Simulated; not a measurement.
**Al3Pt2: a trial structure relaxed**

The task: take a trial cell of Al3Pt2 to zero force and stress.

Computed with an electronic-structure code (DFT PBE, scalar-relativistic, plane waves, PAW, unless a step's input says otherwise).

**1. The system as given**

It takes space group P-3m1 (No. 164, trigonal). Conventional cell: a = 4.207 Å, b = 4.207 Å, c = 5.189 Å, α = 90.00°, β = 90.00°, γ = 120.00°. Al (site symmetry -3m) is surrounded by 6 Pt at 2.58 Å. Al (site symmetry 3m) is surrounded by 5 Pt at 2.49 to 2.69 Å and 3 Al at 2.87 Å. Pt (site symmetry 3m) has 8 Al at 2.49 to 2.69 Å as nearest neighbours.

Structure file:

```xyz
5
Lattice="4.2071 0.0000 0.0000 -2.1036 3.6435 0.0000 0.0000 0.0000 5.1890" Properties=species:S:1:pos:R:3 pbc="T T T"
Al    0.0000    0.0000    0.0000
Al    0.0000    2.4290    3.3564
Al    2.1036    1.2145    1.8326
Pt    0.0000    2.4290    0.8620
Pt    2.1036    1.2145    4.3269
```

The start is a polymorph listed in a database, not an invented cell.

**2. A first look at the guess**

The input, input.yaml:

```yaml
crystal:
  lattice:
    - [4.20713996, 0.0, 0.0]
    - [-2.10356998, 3.64349008, 0.0]
    - [0.0, 0.0, 5.18896151]
  atoms:
    - { symbol: Al, position: [0.0, 0.0, 0.0] }
    - { symbol: Al, position: [0.33333333, 0.66666667, 0.6468302] }
    - { symbol: Al, position: [0.66666667, 0.33333333, 0.3531698] }
    - { symbol: Pt, position: [0.33333333, 0.66666667, 0.16612551] }
    - { symbol: Pt, position: [0.66666667, 0.33333333, 0.83387449] }
basis:
  ecutwfc: 420
kpoints:
  mp_grid: { grid: [6, 6, 4] }
hamiltonian:
  xc: pbe
scf:
  occupations: { method: gaussian, width: 0.1 }
  lower_state_search: "off"
output:
  forces: true
  stress: true
  eigenvalues: true
```

On the command line:

```sh
> dft run input.yaml --threads 1 --pin off --max-ram 2560MiB --backend cpu --events-out ev --progress --plain --runs-dir out
```

Output:

```text
[... 31 lines left out ...]
SCF 1 converged in 6 iterations: F = -26663.453125 eV  dr2 = 4.31e-8
SCF converged after 6 iterations
Free energy (F): -26663.453125 eV
Harris-Foulkes:  -26663.453125 eV  (|F-HF|=1.90e-8)
Internal energy: -26663.445426 eV  (E = F + TS)
E sigma→0 (E₀):  -26663.449275 eV
Entropy (-TS):   -0.007700 eV (-1.540 meV/atom)
Fermi energy:    14.022648 eV
--- Per-component energies (eV) ---
  E_band       = -546.539316
  E_kinetic    = 1353.295156
  E_local      = -5244.570344  (includes V_loc(G=0)·N_el)
  E_nonlocal   = 424.972640
  E_hartree    = 2104.422104
  E_xc         = -648.294737
  E_vxc        = -699.968652  (∫ρ·V_xc dr)
  E_paw        = -20309.994838  (= ΣΔE_a)
  E_vpaw       = -589.124673  (= ΣTr[D̂ρ^β])
  E_aug_tail   = 0.000379  (compensation charges beyond the density's cutoff)
  E_ewald      = -4343.275787
  E_smearing   = -0.007700  (= −TS)
  E_closure    = 0.000000  (closes the sum)
  Σ components = -26663.453125   (vs F -26663.453125, Δ=0.00e0)
--- Forces (eV/Å), atoms counted from 1 ---
  atom   1  Al     0.00000000     0.00000000     0.00000000
  atom   2  Al    -0.00000000    -0.00000000    -0.04122850
  atom   3  Al     0.00000000     0.00000000     0.04122850
  atom   4  Pt    -0.00000000     0.00000000     0.05977205
  atom   5  Pt    -0.00000000    -0.00000000    -0.05977205
  max |Σ_I F_I| component: 1.85e-17 eV/Å
--- Stress (GPa, compression-positive) ---
        4.148036      -0.000000       0.000000
        0.000000       4.148036       0.000000
        0.000000       0.000000       3.882054
  P = ⅓ Tr σ = 4.0594 GPa (40.594 kbar)
--- Band table (eV; the first three rows and the last of 24) ---
  k-point 0: bands = ["-85.2588", "-85.2530", "-39.5412", "-39.5089", "-39.5089", "-39.4923", "-39.4612", "-39.4612", "2.7902", "6.7267", "8.0028", "8.0028", "8.0035", "8.6548", "8.6548", "9.8105", "9.8105", "11.0219", "11.0219", "11.1265", "11.6873", "15.2929", "15.2929", "16.8946", "17.8500", "17.8500", "17.9899", "19.3780"]
  k-point 1: bands = ["-85.2588", "-85.2530", "-39.5408", "-39.5089", "-39.5089", "-39.4930", "-39.4613", "-39.4613", "3.1288", "6.0610", "7.8447", "7.9088", "7.9088", "8.5987", "8.5987", "10.0451", "10.0451", "10.3552", "11.0116", "11.0116", "13.9776", "15.5924", "15.5924", "16.4719", "17.5737", "17.5737", "17.7260", "19.0178"]
  k-point 2: bands = ["-85.2588", "-85.2530", "-39.5405", "-39.5088", "-39.5088", "-39.4937", "-39.4614", "-39.4614", "3.7101", "5.1043", "7.8327", "7.8327", "7.8723", "8.5310", "8.5310", "10.1767", "10.3861", "10.3861", "10.8752", "10.8752", "15.9070", "16.2768", "16.2768", "16.8286", "16.8579", "16.8579", "16.9902", "18.7483"]
  k-point 23: bands = ["-85.2558", "-85.2558", "-39.5371", "-39.5371", "-39.5181", "-39.4661", "-39.4661", "-39.4546", "6.7728", "7.0774", "7.0774", "7.4615", "7.4615", "8.5024", "9.1556", "9.2502", "9.2502", "10.0796", "10.9097", "10.9097", "11.3992", "11.3992", "11.4493", "14.1377", "18.8025", "19.9841", "19.9841", "21.0521"]
```

It took 2.4 s on 1 thread of Arm Neoverse V2, shared host; peak memory 0.33 GiB.

Read-out: pressure 4.1 GPa, largest force 0.06 eV/Å, gap on this mesh none (metal). A cheap, loose relaxation comes first.

**3. Coarse relaxation**

Edit input.yaml of step 2 so:

```diff
@@ -24 +24,6 @@
   eigenvalues: true
+relax:
+  adjacent_minimum: "off"
+  f_tol: 0.04
+  max_steps: 70
+  cell: { stress_tol: 0.4 }
```

On the command line:

```sh
> dft run input.yaml --threads 1 --pin off --max-ram 2560MiB --backend cpu --events-out ev --progress --plain --runs-dir out
```

Output:

```text
Warning: RAYON_NUM_THREADS=1 ignored (pool sized by the plan → 1); use --threads N
Engine: dft, aarch64-unknown-linux-gnu
Pseudopotentials: kind: paw
Pseudopotential: Al, paw, valence charge 3, recommended cutoff 420 eV (normal), Al.paw
Pseudopotential: Pt, paw, valence charge 18, recommended cutoff 420 eV (normal), Pt.paw
Functional definition: PBE
  parameter kappa = 0.804
  parameter beta = 0.06672455060314922
  exchange = pbe_x(kappa = kappa, mu = beta*pi^2/3)
  correlation = pbe_c(beta = beta)
Crystal: 5 atoms, lattice volume = 79.540 Å³
Basis set: ecut = 420 eV, 1535 PW (Γ), exchange–correlation on 60×60×72 points (8 copies of the dense FFT grid, shifted against one another)
Bands: 28, of which v1, the nominal top of the filled ones, is band 23 counted from 1 (22 counted from 0)
Symmetry: 12 space group operations
Space group: P-3m1 (ITA 164), of the structure as read, at distance tolerance 4.3e-5 Å
k-points: 24 of 144
Non-local potential: Al, projectors of the file, l = 0: 2, l = 1: 2, l = 2: 1
Non-local potential: Pt, projectors of the file, l = 0: 3, l = 1: 2, l = 2: 2, l = 3: 1
PAW form: soft (Blöchl's): semilocal exchange-correlation on the pseudo side does not see the compensation charge
PAW one-centre angular grid: Al, 110 points (default); XC on 64 Gauss nodes
PAW one-centre angular grid: Pt, 590 points (default); XC on 64 Gauss nodes
Initial density: superposition of atomic densities (neutral atoms: chi_scale 0, normalization atom), corrected by the library's trained network
Initial wavefunctions: pseudopotential atomic-orbital guess
Functional: x = pbe(κ = 0.804, μ = 0.2195149727645171), c = pbe(β = 0.06672455060314922)
SCF iter   1: F=—  HF=-26663.455317 eV  |F-HF|=—  |Δ(HF+E_count)|=         —  Δρ=4.37e-3  dr2=1.97e-2  ethr=1.77e-3  ⟨swp⟩=6.5  Hψ=3051  notcnv=0
preconditioner: auto → Kerker (q_TF=auto, 2.481 Å⁻¹)  [metal: Δε(μ)=0.072 eV  Ē_g=8.021 eV  σ=0.100 eV  W_gap=0.39  n_scr=22 (ndim 8)  ℏωp=22.4 eV  f_vac=0.004  D(μ)=1.53/eV (n_scr^D=8)]
SCF iter   2: F=—  HF=-26663.453052 eV  |F-HF|=—  |Δ(HF+E_count)|=   2.27e-3  Δρ=1.62e-3  dr2=1.63e-3  ethr=4.38e-5  ⟨swp⟩=2.1  Hψ=1155  notcnv=0
SCF iter   3: F=—  HF=-26663.453143 eV  |F-HF|=—  |Δ(HF+E_count)|=   9.11e-5  Δρ=7.58e-4  dr2=4.39e-4  ethr=3.61e-6  ⟨swp⟩=1.1  Hψ=673  notcnv=0
SCF iter   4: F=—  HF=-26663.453142 eV  |F-HF|=—  |Δ(HF+E_count)|=   1.35e-6  Δρ=9.67e-5  dr2=7.10e-6  ethr=9.75e-7  ⟨swp⟩=2.1  Hψ=943  notcnv=0
SCF iter   5: F=—  HF=-26663.453125 eV  |F-HF|=—  |Δ(HF+E_count)|=   1.65e-5  Δρ=2.66e-5  dr2=7.93e-7  ethr=1.58e-8  ⟨swp⟩=2.0  Hψ=995  notcnv=0
SCF iter   6: F=-26663.453125 eV  HF=-26663.453125 eV  |F-HF|=1.89e-8  |Δ(HF+E_count)|=   1.79e-7  Δρ=6.07e-6  dr2=4.31e-8  ethr=2.22e-10  ⟨swp⟩=9.2  Hψ=3199  notcnv=0
SCF 1 converged in 6 iterations: F = -26663.453125 eV  dr2 = 4.31e-8
relax step   1: F+E_penalty+E_count = -26663.45312519 eV  Δ(F+E_penalty+E_count) = +0.000e0 eV  max|allowed force component| = 5.977e-2 eV/Å  Δτ_max = 0.0000 Å  P = +4.059 GPa  Ω = 79.540 Å³  (6 SCF iters, dr2 threshold 1.00e-7 eV, accepted)
Crystal: 5 atoms, lattice volume = 82.432 Å³
Basis set: ecut = 420 eV, 1607 PW (Γ), exchange–correlation on 60×60×72 points (8 copies of the dense FFT grid, shifted against one another)
Initial density: handed on by an earlier stage of this run
Initial wavefunctions: those handed on with the density
iter 1 solved again at ethr=5.85e-5 eV; its pass at ethr=3.10e-3 eV (dr2=2.63e-2 eV) is discarded
SCF iter   1: F=—  HF=-26663.478834 eV  |F-HF|=—  |Δ(HF+E_count)|=         —  Δρ=4.61e-3  dr2=2.73e-2  ethr=5.85e-5  ⟨swp⟩=1.1  Hψ=3379  notcnv=0
preconditioner: auto → Kerker (q_TF=auto, 2.466 Å⁻¹)  [metal: Δε(μ)=0.085 eV  Ē_g=7.754 eV  σ=0.100 eV  W_gap=0.45  n_scr=22 (ndim 8)  ℏωp=22.0 eV  f_vac=0.005  D(μ)=1.43/eV (n_scr^D=8)]
SCF iter   2: F=—  HF=-26663.472930 eV  |F-HF|=—  |Δ(HF+E_count)|=   5.90e-3  Δρ=1.61e-3  dr2=1.63e-3  ethr=5.85e-5  ⟨swp⟩=2.3  Hψ=922  notcnv=0
SCF iter   3: F=—  HF=-26663.472736 eV  |F-HF|=—  |Δ(HF+E_count)|=   1.94e-4  Δρ=7.47e-4  dr2=2.87e-4  ethr=3.63e-6  ⟨swp⟩=2.1  Hψ=924  notcnv=0
SCF iter   4: F=—  HF=-26663.472696 eV  |F-HF|=—  |Δ(HF+E_count)|=   4.04e-5  Δρ=1.07e-4  dr2=1.56e-5  ethr=6.37e-7  ⟨swp⟩=2.4  Hψ=1166  notcnv=0
SCF iter   5: F=—  HF=-26663.472702 eV  |F-HF|=—  |Δ(HF+E_count)|=   5.97e-6  Δρ=3.45e-5  dr2=2.82e-6  ethr=3.47e-8  ⟨swp⟩=2.0  Hψ=956  notcnv=0
SCF iter   6: F=-26663.472702 eV  HF=-26663.472702 eV  |F-HF|=9.15e-8  |Δ(HF+E_count)|=   9.08e-7  Δρ=1.29e-5  dr2=2.48e-7  ethr=1.11e-9  ⟨swp⟩=3.2  Hψ=2590  notcnv=0
SCF 2 converged in 6 iterations: F = -26663.472702 eV  dr2 = 2.48e-7
relax step   2: F+E_penalty+E_count = -26663.47270239 eV  Δ(F+E_penalty+E_count) = -1.958e-2 eV  max|allowed force component| = 4.739e-2 eV/Å  Δτ_max = 0.0089 Å  P = -1.581 GPa  Ω = 82.432 Å³  energy of the carried Pulay correction = -1.156e-3 eV  (6 SCF iters, dr2 threshold 5.00e-7 eV, accepted)
Crystal: 5 atoms, lattice volume = 81.601 Å³
Basis set: ecut = 420 eV, 1595 PW (Γ), exchange–correlation on 60×60×72 points (8 copies of the dense FFT grid, shifted against one another)
iter 1 solved again at ethr=4.33e-6 eV; its pass at ethr=3.10e-3 eV (dr2=1.95e-3 eV) is discarded
SCF iter   1: F=—  HF=-26663.478118 eV  |F-HF|=—  |Δ(HF+E_count)|=         —  Δρ=1.30e-3  dr2=2.05e-3  ethr=4.33e-6  ⟨swp⟩=1.9  Hψ=3327  notcnv=0
preconditioner: auto → Kerker (q_TF=auto, 2.471 Å⁻¹)  [metal: Δε(μ)=0.077 eV  Ē_g=7.792 eV  σ=0.100 eV  W_gap=0.41  n_scr=22 (ndim 8)  ℏωp=22.1 eV  f_vac=0.004  D(μ)=1.50/eV (n_scr^D=8)]
SCF iter   2: F=—  HF=-26663.477667 eV  |F-HF|=—  |Δ(HF+E_count)|=   4.51e-4  Δρ=4.56e-4  dr2=1.16e-4  ethr=4.33e-6  ⟨swp⟩=2.3  Hψ=942  notcnv=0
SCF iter   3: F=—  HF=-26663.477621 eV  |F-HF|=—  |Δ(HF+E_count)|=   4.63e-5  Δρ=2.12e-4  dr2=2.18e-5  ethr=2.57e-7  ⟨swp⟩=1.9  Hψ=876  notcnv=0
SCF iter   4: F=—  HF=-26663.477620 eV  |F-HF|=—  |Δ(HF+E_count)|=   6.22e-7  Δρ=3.04e-5  dr2=1.42e-6  ethr=4.84e-8  ⟨swp⟩=2.1  Hψ=1162  notcnv=0
SCF iter   5: F=-26663.477620 eV  HF=-26663.477620 eV  |F-HF|=1.67e-8  |Δ(HF+E_count)|=   2.51e-7  Δρ=9.82e-6  dr2=1.87e-7  ethr=1.11e-9  ⟨swp⟩=4.9  Hψ=2639  notcnv=0
SCF 3 converged in 5 iterations: F = -26663.477620 eV  dr2 = 1.87e-7
relax step   3: F+E_penalty+E_count = -26663.47762034 eV  Δ(F+E_penalty+E_count) = -4.918e-3 eV  max|allowed force component| = 1.464e-2 eV/Å  Δτ_max = 0.0033 Å  P = -0.068 GPa  Ω = 81.601 Å³  energy of the carried Pulay correction = -8.282e-4 eV  (5 SCF iters, dr2 threshold 5.00e-7 eV, accepted)
Initial wavefunctions: pseudopotential atomic-orbital guess (no wavefunctions were taken with the density)
iter 1 solved again at ethr=1.04e-7 eV; its pass at ethr=3.10e-3 eV (dr2=4.66e-5 eV) is discarded
SCF iter   1: F=—  HF=-26663.478443 eV  |F-HF|=—  |Δ(HF+E_count)|=         —  Δρ=8.09e-5  dr2=5.88e-7  ethr=1.04e-7  ⟨swp⟩=3.5  Hψ=4843  notcnv=0
preconditioner: auto → Kerker (q_TF=auto, 2.471 Å⁻¹)  [metal: Δε(μ)=0.078 eV  Ē_g=7.800 eV  σ=0.100 eV  W_gap=0.42  n_scr=22 (ndim 8)  ℏωp=22.1 eV  f_vac=0.004  D(μ)=1.50/eV (n_scr^D=8)]
SCF iter   2: F=—  HF=-26663.478440 eV  |F-HF|=—  |Δ(HF+E_count)|=   2.96e-6  Δρ=4.13e-5  dr2=2.19e-7  ethr=1.31e-9  ⟨swp⟩=2.0  Hψ=1013  notcnv=0
SCF iter   3: F=—  HF=-26663.478446 eV  |F-HF|=—  |Δ(HF+E_count)|=   6.05e-6  Δρ=5.26e-6  dr2=3.94e-8  ethr=4.86e-10  ⟨swp⟩=2.5  Hψ=1163  notcnv=0
SCF iter   4: F=—  HF=-26663.478446 eV  |F-HF|=—  |Δ(HF+E_count)|=   2.28e-8  Δρ=2.94e-6  dr2=1.30e-8  ethr=8.76e-11  ⟨swp⟩=2.4  Hψ=953  notcnv=0
SCF iter   5: F=-26663.478446 eV  HF=-26663.478446 eV  |F-HF|=3.27e-11  |Δ(HF+E_count)|=   1.62e-8  Δρ=7.02e-7  dr2=3.58e-10  ethr=7.11e-12  ⟨swp⟩=3.6  Hψ=2643  notcnv=0
SCF 4 converged in 5 iterations: F = -26663.478446 eV  dr2 = 3.58e-10
relax step   4: F+E_penalty+E_count = -26663.47844597 eV  Δ(F+E_penalty+E_count) = -8.256e-4 eV  max|allowed force component| = 1.462e-2 eV/Å  Δτ_max = 0.0000 Å  P = -0.063 GPa  Ω = 81.601 Å³  stress off target by 1.20e-1 GPa  SCF on the basis re-selected at this cell (its energy is not comparable with the rows above)  (5 SCF iters)
basis re-selected at this cell: Δ(F+E_penalty+E_count) = -8.256e-4 eV, ΔP = +0.005 GPa vs the last step (what re-selecting the basis moved, of the pressure what is left beyond the Pulay correction that the steps carried, after the strain that the cell walked since its last selection, with what the two solves' SCF thresholds leave and, on support functions, any second-order correction that the steps lacked; it is no measure of the basis error at this ecutwfc). This SCF's stress stands 1.20e-1 GPa from its target on what of the cell is left free (relax.cell.stress_tol is 4.00e-1 GPa) and its largest allowed force component is 1.46e-2 eV/Å (relax.f_tol is 4.00e-2 eV/Å): within both
SCF converged after 5 iterations
Free energy (F): -26663.478446 eV
Harris-Foulkes:  -26663.478446 eV  (|F-HF|=3.27e-11)
Internal energy: -26663.470962 eV  (E = F + TS)
E sigma→0 (E₀):  -26663.474704 eV
Entropy (-TS):   -0.007484 eV (-1.497 meV/atom)
Fermi energy:    13.573630 eV
--- Per-component energies (eV) ---
  E_band       = -562.155555
  E_kinetic    = 1350.286235
  E_local      = -5291.575894  (includes V_loc(G=0)·N_el)
  E_nonlocal   = 424.820293
  E_hartree    = 2120.701193
  E_xc         = -647.048317
  E_vxc        = -698.317814  (∫ρ·V_xc dr)
  E_paw        = -20309.693642  (= ΣΔE_a)
  E_vpaw       = -588.772345  (= ΣTr[D̂ρ^β])
  E_aug_tail   = 0.000388  (compensation charges beyond the density's cutoff)
  E_ewald      = -4310.961216
  E_smearing   = -0.007484  (= −TS)
  E_closure    = 0.000000  (closes the sum)
  Σ components = -26663.478446   (vs F -26663.478446, Δ=0.00e0)
--- Forces (eV/Å), atoms counted from 1 ---
  atom   1  Al     0.00000000     0.00000000     0.00000000
  atom   2  Al     0.00000000    -0.00000000     0.00718358
  atom   3  Al    -0.00000000     0.00000000    -0.00718358
  atom   4  Pt    -0.00000000     0.00000000    -0.01461825
  atom   5  Pt     0.00000000    -0.00000000     0.01461825
  max |Σ_I F_I| component: 3.70e-17 eV/Å
--- Stress (GPa, compression-positive) ---
       -0.034146       0.000000      -0.000000
        0.000000      -0.034146      -0.000000
       -0.000000      -0.000000      -0.119607
  P = ⅓ Tr σ = -0.0626 GPa (-0.626 kbar)
--- Band table (eV; the first three rows and the last of 24) ---
  k-point 0: bands = ["-85.6284", "-85.6235", "-39.9041", "-39.8691", "-39.8691", "-39.8607", "-39.8273", "-39.8273", "2.5478", "6.4493", "7.6755", "7.7355", "7.7355", "8.3824", "8.3824", "9.4522", "9.4522", "10.6372", "10.6372", "10.7383", "11.2785", "14.8186", "14.8186", "16.3190", "17.2932", "17.2932", "17.3503", "18.8561"]
  k-point 1: bands = ["-85.6284", "-85.6235", "-39.9038", "-39.8691", "-39.8691", "-39.8613", "-39.8274", "-39.8274", "2.8824", "5.7645", "7.5502", "7.6405", "7.6405", "8.3258", "8.3258", "9.6841", "9.6841", "9.9785", "10.6273", "10.6273", "13.5292", "15.1147", "15.1147", "15.8807", "17.0470", "17.0470", "17.1707", "18.4624"]
  k-point 2: bands = ["-85.6284", "-85.6235", "-39.9034", "-39.8690", "-39.8690", "-39.8619", "-39.8275", "-39.8275", "3.4627", "4.8033", "7.5640", "7.5640", "7.5934", "8.2579", "8.2579", "9.8004", "10.0187", "10.0187", "10.4951", "10.4951", "15.3056", "15.7653", "15.7653", "16.3785", "16.3952", "16.3952", "16.4602", "18.2331"]
  k-point 23: bands = ["-85.6259", "-85.6259", "-39.8986", "-39.8986", "-39.8771", "-39.8332", "-39.8332", "-39.8216", "6.4757", "6.7900", "6.7900", "7.1350", "7.1350", "8.2029", "8.8636", "8.9203", "8.9203", "9.7231", "10.5317", "10.5317", "10.9923", "10.9923", "11.0517", "13.6496", "18.3408", "19.4501", "19.4501", "20.4468"]
--- Relaxed structure (3 steps of the walk, 3 accepted, 1 SCFs on fresh bases) ---
  F+E_penalty+E_count = -26663.47844597 eV   max|allowed force component| = 1.462e-2 eV/Å   (the final SCF, on the basis selected at the relaxed cell)
  cell:  # Å, volume = 81.6009 Å³
    - [4.24537858697034, -3.5169474910332044e-32, 8.954328033056076e-18]
    - [-2.12268929348517, 3.6766057049987992, -2.238582008264007e-18]
    - [1.1044002331753666e-17, 3.1881288595844187e-18, 5.227947456629933]
  atoms:
    - { symbol: Al, position: [-3.825026180055142e-35, 1.3214870230210537e-36, -1.6715516897106517e-20] }
    - { symbol: Al, position: [0.33333333333333326, 0.6666666666666665, 0.6470349883413642] }
    - { symbol: Al, position: [0.6666666666666666, 0.33333333333333326, 0.35296501165863575] }
    - { symbol: Pt, position: [0.33333333333333326, 0.6666666666666665, 0.16720735946674944] }
    - { symbol: Pt, position: [0.6666666666666666, 0.33333333333333326, 0.8327926405332505] }
```

Run time: 11 s. Hardware: 1 thread of Arm Neoverse V2, shared host; peak memory 0.35 GiB.

Relaxation path:

| step | energy from step 1 (eV/cell) | largest force component (eV/Å) | pressure (GPa) | volume (Å³) |
| --- | --- | --- | --- | --- |
| 1 | 0.0000 | 0.0598 | 4.06 | 79.54 |
| 2 | -0.0196 | 0.0474 | -1.58 | 82.43 |
| 3 | -0.0245 | 0.0146 | -0.07 | 81.60 |
| 4 | -0.0253 | 0.0146 | -0.06 | 81.60 |

Step 1 is the start. Step 4 repeats the geometry before it on a plane-wave basis chosen anew for that cell, so its energy need not be comparable with the rows above.

|  | before | after | change |
| --- | --- | --- | --- |
| a (Å) | 4.207 | 4.245 | +0.9 % |
| b (Å) | 4.207 | 4.245 | +0.9 % |
| c (Å) | 5.189 | 5.228 | +0.8 % |
| volume (Å³/atom) | 15.91 | 16.32 | +2.6 % |
| shortest distance (Å) | 2.494 | 2.509 | +0.6 % |
| space group (0.01 Å) | P-3m1 | P-3m1 | same |

The run keeps the 12 symmetry operations of the start, so it could not have lowered the symmetry.

(Part 1 of 2 ends here.)
